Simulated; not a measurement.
## Nudged elastic band run: Si7O16, charge +2

Input:

```yaml
crystal:
  lattice:
    - [7.141796, 0.0, 0.0]
    - [0.0, 7.141796, 0.0]
    - [0.0, 0.0, 8.820871]
  atoms:
    - { symbol: Si, position: [0.77504482, 0.58038276, 0.16621197] }
    - { symbol: Si, position: [0.49927128, 0.7185747, 0.67060412] }
    - { symbol: Si, position: [0.49939175, 0.14435643, 0.70140357] }
    - { symbol: Si, position: [0.77834818, 0.44724747, 0.81919961] }
    - { symbol: Si, position: [0.22024799, 0.44763097, 0.81851379] }
    - { symbol: Si, position: [0.2249968, 0.58044443, 0.1659215] }
    - { symbol: Si, position: [0.50004181, 0.83125027, 0.32968292] }
    - { symbol: O, position: [0.59319388, 0.41391958, 0.25721949] }
    - { symbol: O, position: [0.69017282, 0.61564039, 0.72123863] }
    - { symbol: O, position: [0.31507409, 0.25025141, 0.76337077] }
    - { symbol: O, position: [0.31364221, 0.7761409, 0.2277558] }
    - { symbol: O, position: [0.30761713, 0.61566983, 0.71959015] }
    - { symbol: O, position: [0.40601858, 0.41384508, 0.25666961] }
    - { symbol: O, position: [0.68635239, 0.77623585, 0.22758374] }
    - { symbol: O, position: [0.68362378, 0.24998439, 0.76371375] }
    - { symbol: O, position: [0.73491038, 0.50253982, -0.00083989] }
    - { symbol: O, position: [0.50056619, 0.72398231, 0.48657222] }
    - { symbol: O, position: [0.50195889, 0.17633501, 0.49594529] }
    - { symbol: O, position: [0.26437932, 0.50398274, -0.00175096] }
    - { symbol: O, position: [3.985e-05, 0.55876356, 0.21155963] }
    - { symbol: O, position: [0.49876401, -0.07224223, 0.74104276] }
    - { symbol: O, position: [-0.00073996, 0.42930104, 0.79569289] }
    - { symbol: O, position: [0.49938079, 0.07308177, 0.36473923] }
total_charge: 2
basis:
  ecutwfc: 420.0
kpoints:
  mp_grid: { grid: [2, 2, 1] }
hamiltonian:
  xc: pbe
  pseudopotentials: { kind: paw, paw: { folder: soft_1 } }
scf:
  occupations: { method: gaussian, width: 0.05 }
  lower_state_search: "off"
neb:
  images: 7
  f_tol: 0.05
  initial_path: idpp
  max_iterations: 19
  final_atoms:
    - { symbol: Si, position: [0.41785727, 0.22501986, 0.33500525] }
    - { symbol: Si, position: [0.55188861, 0.77897955, 0.68195922] }
    - { symbol: Si, position: [0.55188861, 0.22102045, 0.68195922] }
    - { symbol: Si, position: [0.85488111, 0.5, 0.79924031] }
    - { symbol: Si, position: [0.28099335, 0.5, 0.83065152] }
    - { symbol: Si, position: [0.16740063, 0.5, 0.17132453] }
    - { symbol: Si, position: [0.41785727, 0.77498014, 0.33500525] }
    - { symbol: O, position: [0.58450645, 0.40640738, 0.24373609] }
    - { symbol: O, position: [0.74949344, 0.6843855, 0.73666294] }
    - { symbol: O, position: [0.38416353, 0.30876903, 0.78098462] }
    - { symbol: O, position: [0.22206874, 0.68635606, 0.27346945] }
    - { symbol: O, position: [0.38416353, 0.69123097, 0.78098462] }
    - { symbol: O, position: [0.22206874, 0.31364394, 0.27346945] }
    - { symbol: O, position: [0.58450645, 0.59359262, 0.24373609] }
    - { symbol: O, position: [0.74949344, 0.3156145, 0.73666294] }
    - { symbol: O, position: [0.82228764, 0.5, 0.00458734] }
    - { symbol: O, position: [0.49520808, 0.73507178, 0.50223917] }
    - { symbol: O, position: [0.49520808, 0.26492822, 0.50223917] }
    - { symbol: O, position: [0.27523561, 0.5, 0.0147077] }
    - { symbol: O, position: [-0.07417564, 0.5, 0.13568232] }
    - { symbol: O, position: [0.56987276, 0.0, 0.70470605] }
    - { symbol: O, position: [0.07169321, 0.5, 0.76037226] }
    - { symbol: O, position: [0.43950035, 0.0, 0.28970768] }
  order_check: false
```

Run as:

```bash
$ dft run input.yaml --threads 1 --pin off --max-ram 3072MiB --backend cpu --events-out ev --progress --plain --runs-dir out
```

Output, in part (warnings, iteration lines):

```
NEB end point (image 0): max|allowed force component| = 2.213e-2 eV/Å (the criterion of neb.relax_end_points is 1.000e-2)
NEB end point (image 8): max|allowed force component| = 9.753e-3 eV/Å (the criterion of neb.relax_end_points is 1.000e-2)
NEB iter   1: max|band force component| = 3.813e0 eV/Å  barrier→ = 12.9835 eV  barrier← = 12.9839 eV  Δτ_max = 0.2000 Å  (216 SCF iters)
NEB iter   2: max|band force component| = 3.760e0 eV/Å  barrier→ = 11.7157 eV  barrier← = 11.7161 eV  Δτ_max = 0.2000 Å  (119 SCF iters)
NEB iter   3: max|band force component| = 3.526e0 eV/Å  barrier→ = 10.8449 eV  barrier← = 10.8452 eV  Δτ_max = 0.2000 Å  (117 SCF iters)
NEB iter   4: max|band force component| = 6.342e0 eV/Å  barrier→ = 10.3579 eV  barrier← = 10.3582 eV  Δτ_max = 0.1033 Å  (115 SCF iters)
NEB iter   5: max|band force component| = 2.092e0 eV/Å  barrier→ = 10.0302 eV  barrier← = 10.0305 eV  Δτ_max = 0.2000 Å  (104 SCF iters)
NEB iter   6: max|band force component| = 2.890e0 eV/Å  barrier→ = 9.9513 eV  barrier← = 9.9516 eV  Δτ_max = 0.0990 Å  (120 SCF iters)
NEB iter   7: max|band force component| = 8.031e-1 eV/Å  barrier→ = 9.6013 eV  barrier← = 9.6016 eV  Δτ_max = 0.2000 Å  (97 SCF iters)
NEB iter   8: max|band force component| = 3.217e0 eV/Å  barrier→ = 9.3617 eV  barrier← = 9.3621 eV  Δτ_max = 0.1015 Å  (98 SCF iters)
[... lines left out ...]
NEB iter  19: max|band force component| = 1.881e0 eV/Å  barrier→ = 5.3278 eV  barrier← = 5.3282 eV  Δτ_max = 0.1019 Å  (119 SCF iters)
Error: NEB band did not converge after 19 iterations: max|band force component| = 1.88e0 eV/Å (threshold 5.0e-2); raise `neb.max_iterations` in a new run, which can start from the last band evaluated (`neb.initial_path`, with `crystal.atoms` and `neb.final_atoms` set to its first and last images), …
```

The run ended unconverged. The band didn't meet its force threshold, so its energies are provisional: the largest band force was still 1.88 eV/Å, and over the last iterations the top moved between 4.70 and 5.33 eV. Neighbouring images lie up to 2.0 Å apart, so the band is torn or far too coarse. Limits of this set-up: coarse k mesh, no spin, though dangling bonds at a vacancy may carry it, a small cell, in which the defect meets its images, charged cell in a uniform background, uncorrected.

Final band (atoms are numbered from 1 in the order of the input):

| image | path coordinate (Å) | energy (eV) | Si1–O14 (Å) | Si1–O16 (Å) | Si1–O20 (Å) |
| --- | --- | --- | --- | --- | --- |
| 0 | 0.00 | 0.00 | 1.63 | 1.60 | 1.66 |
| 1 | 1.42 | 0.29 | 1.63 | 1.60 | 1.67 |
| 2 | 2.84 | 4.41 | 1.75 | 1.59 | 2.17 |
| 3 | 4.26 | 4.02 | 2.43 | 1.57 | 3.44 |
| 4 | 6.08 | 5.33 | 2.53 | 1.66 | 4.40 |
| 5 | 7.96 | 2.06 | 2.88 | 3.20 | 4.18 |
| 6 | 9.85 | 0.44 | 2.64 | 3.60 | 4.34 |
| 7 | 11.82 | 0.25 | 2.98 | 4.10 | 4.43 |
| 8 | 13.80 | 0.00 | 3.00 | 4.55 | 4.39 |

The run took 29 min on 1 thread of Arm Neoverse V1, with other jobs on the host, peak memory 0.99 GiB.
